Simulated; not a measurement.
# Nb2B3: one candidate structure, part 2 of 3

Aim: relax Nb2B3 from this start, structure listed in a database for this formula (Cmcm, No. 63), and see where it ends.

DFT PBE, scalar-relativistic, plane waves, PAW.

### Step 3. Relaxing cell and atoms

Contents of input.yaml:

```yaml
crystal:
  lattice:
    - [1.660929665, -9.79124629, 0.0]
    - [1.660929665, 9.79124629, 0.0]
    - [0.0, 0.0, 3.13795583]
  atoms:
    - { symbol: Nb, position: [0.56892007, 0.43107993, 0.75] }
    - { symbol: Nb, position: [0.43107993, 0.56892007, 0.25] }
    - { symbol: Nb, position: [0.29762113, 0.70237888, 0.75] }
    - { symbol: Nb, position: [0.70237888, 0.29762113, 0.25] }
    - { symbol: B, position: [0.97709186, 0.02290813, 0.75] }
    - { symbol: B, position: [0.02290813, 0.97709186, 0.25] }
    - { symbol: B, position: [0.8843428, 0.1156572, 0.75] }
    - { symbol: B, position: [0.1156572, 0.8843428, 0.25] }
    - { symbol: B, position: [0.16492606, 0.83507394, 0.75] }
    - { symbol: B, position: [0.83507394, 0.16492606, 0.25] }
basis:
  ecutwfc: 420
kpoints:
  mp_grid: { grid: [12, 12, 12] }
hamiltonian:
  xc: pbe
scf:
  occupations: { method: gaussian, width: 0.1 }
output:
  forces: true
  stress: true
  eigenvalues: true
relax:
  adjacent_minimum: "off"
  f_tol: 0.01
  max_steps: 80
  cell: { stress_tol: 0.05 }
```

The run is started by

```
$ dft run input.yaml --threads 1 --pin off --max-ram 2560MiB --backend cpu --events-out ev --progress --plain --runs-dir out
```

Standard output:

```text
Warning: RAYON_NUM_THREADS=1 ignored (pool sized by the plan → 1); use --threads N
basis.fft_grid_basis auto: the FFT boxes are laid along the combinations [[1, 1, 0], [0, 1, 0], [0, 0, 1]] of the cell's own vectors, 3.322, 9.931 and 3.138 Å long. The dense box has 24×72×24 points. Along the cell's own vectors, as sized, it would have 72×72×24, 3.00 times as many. Of the 8 symmetry operations that the crystal satisfies within crystal.symmetry.tolerance (time reversal apart; of a slab, those that keep its plane) the dense box along the cell's own vectors carries 8, and the one as laid loses 4 of those. basis.fft_grid_basis: typed keeps the cell's own vectors: state it where this run's energies or levels are differenced outside the engine with another run's, or held beside a run that keeps those vectors.
Engine: dft, x86_64-unknown-linux-gnu
Pseudopotentials: kind: paw
Pseudopotential: Nb, paw, valence charge 13, recommended cutoff 420 eV (normal), Nb.paw
Pseudopotential: B, paw, valence charge 3, recommended cutoff 420 eV (normal), B.paw
Functional definition: PBE
  parameter kappa = 0.804
  parameter beta = 0.06672455060314922
  exchange = pbe_x(kappa = kappa, mu = beta*pi^2/3)
  correlation = pbe_c(beta = beta)
Crystal: 10 atoms, lattice volume = 102.062 Å³
Basis set: ecut = 420 eV, 1999 PW (Γ), FFT grids on a1+a2, a2, a3, exchange–correlation on 48×144×48 points (8 copies of the dense FFT grid, shifted against one another)
Bands: 45, of which v1, the nominal top of the filled ones, is band 35 counted from 1 (34 counted from 0)
Symmetry: 8 space group operations
Space group: Cmcm (ITA 63), of the structure as read, at distance tolerance 4.7e-5 Å
k-points: 301 of 1728
Non-local potential: Nb, projectors of the file, l = 0: 3, l = 1: 2, l = 2: 2, l = 3: 1
Non-local potential: B, projectors of the file, l = 0: 2, l = 1: 2, l = 2: 1
PAW form: soft (Blöchl's): semilocal exchange-correlation on the pseudo side does not see the compensation charge
PAW one-centre angular grid: Nb, 590 points (default); XC on 64 Gauss nodes
PAW one-centre angular grid: B, 110 points (default); XC on 64 Gauss nodes
Initial density: superposition of atomic densities (neutral atoms: chi_scale 0, normalization atom), corrected by the library's trained network
Initial wavefunctions: pseudopotential atomic-orbital guess
Functional: x = pbe(κ = 0.804, μ = 0.2195149727645171), c = pbe(β = 0.06672455060314922)
SCF iter   1: F=—  HF=-19152.466564 eV  |F-HF|=—  |Δ(HF+E_count)|=         —  Δρ=4.12e-3  dr2=1.51e-1  ethr=1.77e-3  ⟨swp⟩=5.9  Hψ=54388  notcnv=0  defer=7
preconditioner: auto → Kerker (q_TF=auto, 2.562 Å⁻¹)  [metal: Δε(μ)=0.003 eV  Ē_g=7.411 eV  σ=0.100 eV  W_gap=0.02  n_scr=28 (ndim 8)  ℏωp=22.7 eV  f_vac=0.000  D(μ)=2.81/eV (n_scr^D=20)]
SCF iter   2: F=—  HF=-19152.460328 eV  |F-HF|=—  |Δ(HF+E_count)|=   6.24e-3  Δρ=2.45e-3  dr2=6.35e-2  ethr=2.16e-4  ⟨swp⟩=1.0  Hψ=15953  notcnv=0  defer=9
SCF iter   3: F=—  HF=-19152.456474 eV  |F-HF|=—  |Δ(HF+E_count)|=   3.85e-3  Δρ=3.81e-4  dr2=1.11e-3  ethr=9.06e-5  ⟨swp⟩=1.6  Hψ=13072  notcnv=0  defer=9
SCF iter   4: F=—  HF=-19152.456301 eV  |F-HF|=—  |Δ(HF+E_count)|=   1.73e-4  Δρ=1.08e-4  dr2=6.91e-5  ethr=1.58e-6  ⟨swp⟩=2.3  Hψ=15842  notcnv=0  defer=9
SCF iter   5: F=—  HF=-19152.456298 eV  |F-HF|=—  |Δ(HF+E_count)|=   2.37e-6  Δρ=2.76e-5  dr2=1.04e-6  ethr=9.86e-8  ⟨swp⟩=1.8  Hψ=14897  notcnv=0  defer=9
SCF iter   6: F=-19152.456298 eV  HF=-19152.456298 eV  |F-HF|=1.90e-8  |Δ(HF+E_count)|=   1.71e-7  Δρ=5.31e-6  dr2=3.58e-8  ethr=1.43e-10  ⟨swp⟩=9.3  Hψ=55258  notcnv=0
SCF 1 converged in 6 iterations: F = -19152.456298 eV  dr2 = 3.58e-8
relax step   1: F+E_penalty+E_count = -19152.45629824 eV  Δ(F+E_penalty+E_count) = +0.000e0 eV  max|allowed force component| = 1.745e-2 eV/Å  Δτ_max = 0.0000 Å  P = -1.825 GPa  Ω = 102.062 Å³  (6 SCF iters, dr2 threshold 1.00e-7 eV, accepted)
Crystal: 10 atoms, lattice volume = 100.887 Å³
Basis set: ecut = 420 eV, 1987 PW (Γ), FFT grids on a1+a2, a2, a3, exchange–correlation on 48×144×48 points (8 copies of the dense FFT grid, shifted against one another)
Initial density: handed on by an earlier stage of this run
Initial wavefunctions: those handed on with the density
iter 1 solved again at ethr=3.81e-5 eV; its pass at ethr=3.10e-3 eV (dr2=2.67e-2 eV) is discarded
SCF iter   1: F=—  HF=-19152.459716 eV  |F-HF|=—  |Δ(HF+E_count)|=         —  Δρ=2.34e-3  dr2=2.63e-2  ethr=3.81e-5  ⟨swp⟩=1.1  Hψ=53415  notcnv=0
preconditioner: auto → Kerker (q_TF=auto, 2.567 Å⁻¹)  [metal: Δε(μ)=0.008 eV  Ē_g=7.496 eV  σ=0.100 eV  W_gap=0.04  n_scr=28 (ndim 8)  ℏωp=22.8 eV  f_vac=0.000  D(μ)=2.77/eV (n_scr^D=20)]
SCF iter   2: F=—  HF=-19152.457999 eV  |F-HF|=—  |Δ(HF+E_count)|=   1.72e-3  Δρ=1.37e-3  dr2=1.09e-2  ethr=3.76e-5  ⟨swp⟩=1.0  Hψ=13545  notcnv=0
SCF iter   3: F=—  HF=-19152.456939 eV  |F-HF|=—  |Δ(HF+E_count)|=   1.06e-3  Δρ=1.84e-4  dr2=2.33e-4  ethr=1.55e-5  ⟨swp⟩=1.3  Hψ=13697  notcnv=0
SCF iter   4: F=—  HF=-19152.456919 eV  |F-HF|=—  |Δ(HF+E_count)|=   2.07e-5  Δρ=5.54e-5  dr2=1.22e-5  ethr=3.33e-7  ⟨swp⟩=2.1  Hψ=17205  notcnv=0
iter 5 did not close the SCF: its close was put off for the readings that it lacked (scf_convergence_deferred on its scf_iter line)
SCF iter   5: F=-19152.456917 eV  HF=-19152.456917 eV  |F-HF|=5.43e-7  |Δ(HF+E_count)|=   1.33e-6  Δρ=1.66e-5  dr2=6.71e-7  ethr=1.75e-8  ⟨swp⟩=2.2  Hψ=18365  notcnv=0
SCF iter   6: F=-19152.456917 eV  HF=-19152.456917 eV  |F-HF|=2.12e-8  |Δ(HF+E_count)|=   1.10e-7  Δρ=4.59e-6  dr2=3.16e-8  ethr=9.58e-10  ⟨swp⟩=3.4  Hψ=48726  notcnv=0
the search or the solves at the SCF's close seem to have found levels that the self-consistency loop had missed (the run counts 1). By its estimate they hold under 1e-12 electrons; where the run keeps them, the occupations were computed again with them
SCF 2 converged in 6 iterations: F = -19152.456917 eV  dr2 = 3.16e-8
relax step   2: F+E_penalty+E_count = -19152.45691734 eV  Δ(F+E_penalty+E_count) = -6.191e-4 eV  max|allowed force component| = 1.744e-1 eV/Å  Δτ_max = 0.0114 Å  P = +1.259 GPa  Ω = 100.887 Å³  energy of the carried Pulay correction = +1.208e-3 eV  (6 SCF iters, dr2 threshold 1.00e-6 eV, rejected (line search))
Crystal: 10 atoms, lattice volume = 101.464 Å³
iter 1 solved again at ethr=2.49e-5 eV; its pass at ethr=3.10e-3 eV (dr2=1.74e-2 eV) is discarded
SCF iter   1: F=—  HF=-19152.462247 eV  |F-HF|=—  |Δ(HF+E_count)|=         —  Δρ=1.58e-3  dr2=1.71e-2  ethr=2.49e-5  ⟨swp⟩=1.1  Hψ=50780  notcnv=0
preconditioner: auto → Kerker (q_TF=auto, 2.565 Å⁻¹)  [metal: Δε(μ)=0.003 eV  Ē_g=7.447 eV  σ=0.100 eV  W_gap=0.02  n_scr=28 (ndim 8)  ℏωp=22.7 eV  f_vac=0.000  D(μ)=2.79/eV (n_scr^D=20)]
SCF iter   2: F=—  HF=-19152.461497 eV  |F-HF|=—  |Δ(HF+E_count)|=   7.50e-4  Δρ=9.52e-4  dr2=7.39e-3  ethr=2.45e-5  ⟨swp⟩=1.0  Hψ=13545  notcnv=0
SCF iter   3: F=—  HF=-19152.460925 eV  |F-HF|=—  |Δ(HF+E_count)|=   5.72e-4  Δρ=1.40e-4  dr2=1.07e-4  ethr=1.06e-5  ⟨swp⟩=1.2  Hψ=13599  notcnv=0
SCF iter   4: F=—  HF=-19152.460911 eV  |F-HF|=—  |Δ(HF+E_count)|=   1.37e-5  Δρ=3.90e-5  dr2=6.32e-6  ethr=1.53e-7  ⟨swp⟩=2.0  Hψ=16897  notcnv=0
SCF iter   5: F=—  HF=-19152.460916 eV  |F-HF|=—  |Δ(HF+E_count)|=   5.15e-6  Δρ=1.08e-5  dr2=2.82e-7  ethr=9.02e-9  ⟨swp⟩=2.2  Hψ=17745  notcnv=0
SCF iter   6: F=—  HF=-19152.460916 eV  |F-HF|=—  |Δ(HF+E_count)|=   4.37e-8  Δρ=2.67e-6  dr2=1.04e-8  ethr=4.03e-10  ⟨swp⟩=2.0  Hψ=17843  notcnv=0
SCF iter   7: F=—  HF=-19152.460916 eV  |F-HF|=—  |Δ(HF+E_count)|=   1.93e-9  Δρ=4.53e-7  dr2=3.57e-10  ethr=1.48e-11  ⟨swp⟩=2.2  Hψ=19396  notcnv=0
SCF iter   8: F=-19152.460916 eV  HF=-19152.460916 eV  |F-HF|=1.46e-11  |Δ(HF+E_count)|=  5.46e-11  Δρ=8.72e-8  dr2=1.58e-11  ethr=1.00e-12  ⟨swp⟩=4.7  Hψ=44546  notcnv=0
SCF 3 converged in 8 iterations: F = -19152.460916 eV  dr2 = 1.58e-11
relax step   3: F+E_penalty+E_count = -19152.46091631 eV  Δ(F+E_penalty+E_count) = -4.618e-3 eV  max|allowed force component| = 7.447e-3 eV/Å  Δτ_max = 0.0019 Å  P = -0.223 GPa  Ω = 101.464 Å³  energy of the carried Pulay correction = +6.129e-4 eV  (8 SCF iters, accepted)
Crystal: 10 atoms, lattice volume = 101.378 Å³
iter 1 solved again at ethr=8.34e-8 eV; its pass at ethr=3.10e-3 eV (dr2=5.84e-5 eV) is discarded
SCF iter   1: F=—  HF=-19152.461092 eV  |F-HF|=—  |Δ(HF+E_count)|=         —  Δρ=1.51e-4  dr2=5.87e-5  ethr=8.34e-8  ⟨swp⟩=2.2  Hψ=59336  notcnv=0
preconditioner: auto → Kerker (q_TF=auto, 2.565 Å⁻¹)  [metal: Δε(μ)=0.005 eV  Ē_g=7.457 eV  σ=0.100 eV  W_gap=0.03  n_scr=28 (ndim 8)  ℏωp=22.7 eV  f_vac=0.000  D(μ)=2.77/eV (n_scr^D=20)]
SCF iter   2: F=—  HF=-19152.461091 eV  |F-HF|=—  |Δ(HF+E_count)|=   1.83e-6  Δρ=8.29e-5  dr2=2.01e-5  ethr=8.34e-8  ⟨swp⟩=1.0  Hψ=13545  notcnv=0
SCF iter   3: F=—  HF=-19152.461087 eV  |F-HF|=—  |Δ(HF+E_count)|=   3.73e-6  Δρ=1.41e-5  dr2=8.78e-7  ethr=2.87e-8  ⟨swp⟩=2.0  Hψ=17125  notcnv=0
iter 4 did not close the SCF: its close was put off for the readings that it lacked (scf_convergence_deferred on its scf_iter line)
SCF iter   4: F=-19152.461087 eV  HF=-19152.461087 eV  |F-HF|=2.70e-8  |Δ(HF+E_count)|=   1.73e-7  Δρ=3.80e-6  dr2=3.36e-8  ethr=1.25e-9  ⟨swp⟩=1.9  Hψ=16045  notcnv=0
iter 5 did not close the SCF: its close was put off for the readings that it lacked (scf_convergence_deferred on its scf_iter line)
SCF iter   5: F=-19152.461087 eV  HF=-19152.461087 eV  |F-HF|=1.84e-9  |Δ(HF+E_count)|=   4.90e-9  Δρ=9.30e-7  dr2=2.26e-9  ethr=4.81e-11  ⟨swp⟩=2.2  Hψ=17132  notcnv=0
SCF iter   6: F=-19152.461087 eV  HF=-19152.461087 eV  |F-HF|=9.82e-11  |Δ(HF+E_count)|=  4.18e-10  Δρ=1.69e-7  dr2=1.08e-10  ethr=3.22e-12  ⟨swp⟩=1.6  Hψ=35946  notcnv=0
SCF 4 converged in 6 iterations: F = -19152.461087 eV  dr2 = 1.08e-10
relax step   4: F+E_penalty+E_count = -19152.46108668 eV  Δ(F+E_penalty+E_count) = -1.704e-4 eV  max|allowed force component| = 4.671e-3 eV/Å  Δτ_max = 0.0004 Å  P = +0.003 GPa  Ω = 101.378 Å³  energy of the carried Pulay correction = +7.016e-4 eV  (6 SCF iters, dr2 threshold 2.68e-7 eV, accepted)
Crystal: 10 atoms, lattice volume = 101.380 Å³
iter 1 solved again at ethr=3.27e-9 eV; its pass at ethr=3.10e-3 eV (dr2=2.29e-6 eV) is discarded
SCF iter   1: F=—  HF=-19152.461085 eV  |F-HF|=—  |Δ(HF+E_count)|=         —  Δρ=3.24e-5  dr2=2.46e-6  ethr=3.27e-9  ⟨swp⟩=2.4  Hψ=59566  notcnv=0
preconditioner: auto → Kerker (q_TF=auto, 2.565 Å⁻¹)  [metal: Δε(μ)=0.005 eV  Ē_g=7.456 eV  σ=0.100 eV  W_gap=0.03  n_scr=28 (ndim 8)  ℏωp=22.7 eV  f_vac=0.000  D(μ)=2.77/eV (n_scr^D=20)]
SCF iter   2: F=—  HF=-19152.461090 eV  |F-HF|=—  |Δ(HF+E_count)|=   4.85e-6  Δρ=1.84e-5  dr2=9.32e-7  ethr=3.27e-9  ⟨swp⟩=1.0  Hψ=13545  notcnv=0
SCF iter   3: F=—  HF=-19152.461090 eV  |F-HF|=—  |Δ(HF+E_count)|=   1.82e-7  Δρ=2.37e-6  dr2=3.01e-8  ethr=1.33e-9  ⟨swp⟩=2.3  Hψ=17473  notcnv=0
iter 4 did not close the SCF: its close was put off for the readings that it lacked (scf_convergence_deferred on its scf_iter line)
SCF iter   4: F=-19152.461090 eV  HF=-19152.461090 eV  |F-HF|=9.46e-10  |Δ(HF+E_count)|=   5.56e-9  Δρ=8.62e-7  dr2=1.27e-9  ethr=4.30e-11  ⟨swp⟩=2.1  Hψ=16576  notcnv=0
iter 5 did not close the SCF: its close was put off for the readings that it lacked (scf_convergence_deferred on its scf_iter line)
SCF iter   5: F=-19152.461090 eV  HF=-19152.461090 eV  |F-HF|=4.00e-11  |Δ(HF+E_count)|=  2.29e-10  Δρ=1.44e-7  dr2=5.18e-11  ethr=1.81e-12  ⟨swp⟩=2.3  Hψ=18621  notcnv=0
SCF iter   6: F=-19152.461090 eV  HF=-19152.461090 eV  |F-HF|=3.64e-12  |Δ(HF+E_count)|=  1.46e-11  Δρ=3.11e-8  dr2=3.89e-12  ethr=1.00e-12  ⟨swp⟩=1.4  Hψ=29442  notcnv=0
SCF 5 converged in 6 iterations: F = -19152.461090 eV  dr2 = 3.89e-12
relax step   5: F+E_penalty+E_count = -19152.46108977 eV  Δ(F+E_penalty+E_count) = -3.087e-6 eV  max|allowed force component| = 1.252e-3 eV/Å  Δτ_max = 0.0002 Å  P = +0.000 GPa  Ω = 101.380 Å³  energy of the carried Pulay correction = +6.996e-4 eV  (6 SCF iters, dr2 threshold 6.87e-9 eV, accepted)
Initial wavefunctions: pseudopotential atomic-orbital guess (no wavefunctions were taken with the density)
iter 1 solved again at ethr=1.68e-8 eV; its pass at ethr=3.10e-3 eV (dr2=1.17e-5 eV) is discarded
SCF iter   1: F=—  HF=-19152.460391 eV  |F-HF|=—  |Δ(HF+E_count)|=         —  Δρ=1.63e-5  dr2=3.20e-8  ethr=1.68e-8  ⟨swp⟩=3.3  Hψ=90975  notcnv=0
SCF iter   2: F=—  HF=-19152.460396 eV  |F-HF|=—  |Δ(HF+E_count)|=   4.80e-6  Δρ=8.89e-6  dr2=8.81e-9  ethr=4.57e-11  ⟨swp⟩=2.0  Hψ=23784  notcnv=0
SCF iter   3: F=—  HF=-19152.460396 eV  |F-HF|=—  |Δ(HF+E_count)|=   3.39e-8  Δρ=5.11e-7  dr2=1.29e-10  ethr=1.26e-11  ⟨swp⟩=2.3  Hψ=21761  notcnv=0
iter 4 did not close the SCF: its close was put off for the readings that it lacked (scf_convergence_deferred on its scf_iter line)
SCF iter   4: F=-19152.460396 eV  HF=-19152.460396 eV  |F-HF|=0.00e0  |Δ(HF+E_count)|=  4.37e-11  Δρ=8.01e-8  dr2=3.80e-12  ethr=1.00e-12  ⟨swp⟩=1.0  Hψ=13545  notcnv=0
iter 5 did not close the SCF: its close was put off for the readings that it lacked (scf_convergence_deferred on its scf_iter line)
SCF iter   5: F=-19152.460396 eV  HF=-19152.460396 eV  |F-HF|=7.28e-12  |Δ(HF+E_count)|=    0.00e0  Δρ=1.53e-8  dr2=3.51e-13  ethr=1.00e-12  ⟨swp⟩=1.0  Hψ=13545  notcnv=0
iter 6 did not close the SCF: its close was put off for the readings that it lacked (scf_convergence_deferred on its scf_iter line)
SCF iter   6: F=-19152.460396 eV  HF=-19152.460396 eV  |F-HF|=0.00e0  |Δ(HF+E_count)|=    0.00e0  Δρ=2.79e-9  dr2=1.27e-14  ethr=1.00e-12  ⟨swp⟩=1.0  Hψ=13545  notcnv=0
iter 7 did not close the SCF: its close was put off for the readings that it lacked (scf_convergence_deferred on its scf_iter line)
SCF iter   7: F=-19152.460396 eV  HF=-19152.460396 eV  |F-HF|=3.64e-12  |Δ(HF+E_count)|=    0.00e0  Δρ=6.42e-10  dr2=1.64e-15  ethr=1.00e-12  ⟨swp⟩=1.0  Hψ=13545  notcnv=0
SCF iter   8: F=-19152.460396 eV  HF=-19152.460396 eV  |F-HF|=1.09e-11  |Δ(HF+E_count)|=  3.64e-12  Δρ=2.49e-10  dr2=1.48e-16  ethr=1.00e-12  ⟨swp⟩=1.2  Hψ=29204  notcnv=0
SCF 6 converged in 8 iterations: F = -19152.460396 eV  dr2 = 1.48e-16
relax step   6: F+E_penalty+E_count = -19152.46039564 eV  Δ(F+E_penalty+E_count) = +6.941e-4 eV  max|allowed force component| = 1.223e-3 eV/Å  Δτ_max = 0.0000 Å  P = -0.007 GPa  Ω = 101.380 Å³  stress off target by 9.98e-3 GPa  SCF on the basis re-selected at this cell (its energy is not comparable with the rows above)  (8 SCF iters)
basis re-selected at this cell: Δ(F+E_penalty+E_count) = +6.941e-4 eV, ΔP = -0.007 GPa vs the last step (what re-selecting the basis moved, of the pressure what is left beyond the Pulay correction that the steps carried, after the strain that the cell walked since its last selection, with what the two solves' SCF thresholds leave and, on support functions, any second-order correction that the steps lacked; it is no measure of the basis error at this ecutwfc). This SCF's stress stands 9.98e-3 GPa from its target on what of the cell is left free (relax.cell.stress_tol is 5.00e-2 GPa) and its largest allowed force component is 1.22e-3 eV/Å (relax.f_tol is 1.00e-2 eV/Å): within both
SCF converged after 8 iterations
Free energy (F): -19152.460396 eV
Harris-Foulkes:  -19152.460396 eV  (|F-HF|=1.09e-11)
Internal energy: -19152.446525 eV  (E = F + TS)
E sigma→0 (E₀):  -19152.453460 eV
Entropy (-TS):   -0.013871 eV (-1.387 meV/atom)
Fermi energy:    18.090114 eV
--- Per-component energies (eV) ---
  E_band       = -130.601331
  E_kinetic    = 1882.017320
  E_local      = -2830.012317  (includes V_loc(G=0)·N_el)
  E_nonlocal   = 539.516272
  E_hartree    = 906.795602
  E_xc         = -903.163626
  E_vxc        = -1091.907381  (∫ρ·V_xc dr)
  E_paw        = -12763.535738  (= ΣΔE_a)
  E_vpaw       = -443.806445  (= ΣTr[D̂ρ^β])
  E_aug_tail   = 0.000017  (compensation charges beyond the density's cutoff)
  E_ewald      = -5984.064054
  E_smearing   = -0.013871  (= −TS)
  E_closure    = -0.000000  (closes the sum)
  Σ components = -19152.460396   (vs F -19152.460396, Δ=0.00e0)
--- Forces (eV/Å), atoms counted from 1 ---
  atom   1  Nb    -0.00000000    -0.00048608     0.00000000
  atom   2  Nb     0.00000000     0.00048608    -0.00000000
  atom   3  Nb     0.00000000     0.00054152    -0.00000000
  atom   4  Nb    -0.00000000    -0.00054152     0.00000000
  atom   5  B     -0.00000000     0.00072793     0.00000000
  atom   6  B      0.00000000    -0.00072793     0.00000000
  atom   7  B      0.00000000    -0.00122259    -0.00000000
  atom   8  B     -0.00000000     0.00122259     0.00000000
  atom   9  B      0.00000000    -0.00035855    -0.00000000
  atom  10  B     -0.00000000     0.00035855     0.00000000
  max |Σ_I F_I| component: 1.30e-18 eV/Å
--- Stress (GPa, compression-positive) ---
       -0.006059       0.000000       0.000000
        0.000000      -0.005191      -0.000000
        0.000000      -0.000000      -0.009983
  P = ⅓ Tr σ = -0.0071 GPa (-0.071 kbar)
--- Band table (eV; the first three rows and the last of 301) ---
  k-point 0: bands = ["-37.5406", "-37.4982", "-36.8898", "-36.7349", "-13.8928", "-13.6830", "-13.6226", "-13.5369", "-13.4644", "-13.3791", "-13.1764", "-13.0526", "-12.8406", "-12.7215", "-12.7088", "-12.5458", "4.5457", "5.9600", "7.2954", "9.2612", "11.3676", "13.3015", "13.5191", "13.9671", "14.0448", "14.0563", "14.2321", "14.4981", "14.5299", "14.5333", "14.7917", "14.8927", "16.1471", "18.5139", "18.7127", "18.8719", "18.9265", "19.4180", "19.5533", "20.1610", "20.3095", "20.5331", "20.6292", "20.7406", "20.9176"]
  k-point 1: bands = ["-37.5372", "-37.4962", "-36.8847", "-36.7351", "-13.8806", "-13.6781", "-13.6197", "-13.5608", "-13.4757", "-13.4227", "-13.1679", "-13.0436", "-12.8872", "-12.7113", "-12.7026", "-12.5726", "4.6489", "6.0511", "7.3756", "9.3520", "11.4369", "13.0454", "13.3500", "13.5724", "13.6094", "13.9846", "14.2377", "14.5330", "14.7030", "14.7577", "14.8820", "15.1583", "16.5139", "18.0216", "18.2692", "18.4276", "18.6794", "19.1069", "19.5829", "20.0308", "20.2645", "20.3256", "20.6262", "21.0026", "21.1891"]
  k-point 2: bands = ["-37.5277", "-37.4910", "-36.8703", "-36.7359", "-13.8481", "-13.6644", "-13.6372", "-13.6118", "-13.5256", "-13.4961", "-13.1641", "-13.0178", "-12.9815", "-12.7191", "-12.6834", "-12.6388", "4.9505", "6.3158", "7.6063", "9.6027", "11.5967", "12.0896", "12.7586", "12.8424", "13.7138", "13.9403", "14.2188", "14.4373", "14.6110", "14.9852", "15.0900", "16.0774", "17.0474", "17.0947", "17.6976", "17.7089", "18.2112", "18.4841", "19.5751", "19.9580", "19.9666", "20.2640", "20.3402", "20.7523", "21.4996"]
  k-point 300: bands = ["-37.4791", "-37.4791", "-36.7753", "-36.7753", "-13.9464", "-13.9464", "-13.6272", "-13.6272", "-13.5936", "-13.5936", "-13.2704", "-13.2704", "-12.8312", "-12.8312", "-12.7437", "-12.7437", "7.6795", "7.6795", "8.6144", "8.6144", "9.8002", "9.8002", "12.2547", "12.2547", "13.3857", "13.3857", "13.8767", "13.8767", "14.8795", "14.8795", "15.3664", "15.3664", "16.8400", "16.8400", "17.0088", "17.0088", "18.3754", "18.3754", "19.6654", "19.6654", "20.8617", "20.8617", "21.6360", "21.6360", "21.7346"]
--- Relaxed structure (5 steps of the walk, 4 accepted, 1 SCFs on fresh bases) ---
  F+E_penalty+E_count = -19152.46039564 eV   max|allowed force component| = 1.223e-3 eV/Å   (the final SCF, on the basis selected at the relaxed cell)
  cell:  # Å, volume = 101.3801 Å³
    - [1.6566704040846676, -9.764135295066225, -8.142084587723045e-34]
    - [1.6566704040846676, 9.764135295066225, -7.184471692439173e-36]
    - [-7.759192906198791e-34, 1.2931988176997986e-34, 3.1336670514511535]
  atoms:
    - { symbol: Nb, position: [0.5688966422858943, 0.43110335771410563, 0.7500000000000001] }
    - { symbol: Nb, position: [0.43110335771410563, 0.5688966422858943, 0.25] }
    - { symbol: Nb, position: [0.29754381587627665, 0.7024561841237233, 0.7500000000000001] }
    - { symbol: Nb, position: [0.7024561841237233, 0.29754381587627665, 0.25] }
    - { symbol: B, position: [0.9770753151866773, 0.02292468481332266, 0.7500000000000001] }
    - { symbol: B, position: [0.02292468481332266, 0.9770753151866773, 0.25] }
    - { symbol: B, position: [0.8843805987801746, 0.11561940121982539, 0.7500000000000001] }
    - { symbol: B, position: [0.11561940121982539, 0.8843805987801746, 0.25] }
    - { symbol: B, position: [0.1650250722612755, 0.8349749277387247, 0.7500000000000001] }
    - { symbol: B, position: [0.8349749277387247, 0.1650250722612755, 0.25] }
```

Run time: 4.2 min. Hardware: 1 thread of Intel Xeon 6975P-C (Granite Rapids), shared host; peak memory 1.1 GiB.

The steps of the relaxation:

| step | E - E(step 1) (eV/cell) | largest force component (eV/Å) | pressure (GPa) | volume (Å³) |
| --- | --- | --- | --- | --- |
| 1 | 0.0000 | 0.0174 | -1.83 | 102.06 |
| 2 | -0.0006 | 0.1744 | 1.26 | 100.89 |
| 3 | -0.0046 | 0.0074 | -0.22 | 101.46 |
| 4 | -0.0048 | 0.0047 | 0.00 | 101.38 |
| 5 | -0.0048 | 0.0013 | 0.00 | 101.38 |
| 6 | -0.0041 | 0.0012 | -0.01 | 101.38 |

Step 1 is the start. Step 6 repeats the geometry before it on a plane-wave basis chosen anew for that cell, so its energy need not be comparable with the rows above. Step 2 was tried and not accepted.

Lengths and angles in the start's conventional setting:

|  | before | after | change |
| --- | --- | --- | --- |
| a (Å) | 3.322 | 3.313 | -0.3 % |
| b (Å) | 19.582 | 19.528 | -0.3 % |
| c (Å) | 3.138 | 3.134 | -0.1 % |
| volume (Å³/atom) | 10.21 | 10.14 | -0.7 % |
| shortest distance (Å) | 1.807 | 1.805 | -0.2 % |
| space group (0.01 Å) | Cmcm | Cmcm | same |

The run keeps the 8 symmetry operations of the start, so it could not have lowered the symmetry.

(Continued in part 3 of 3.)
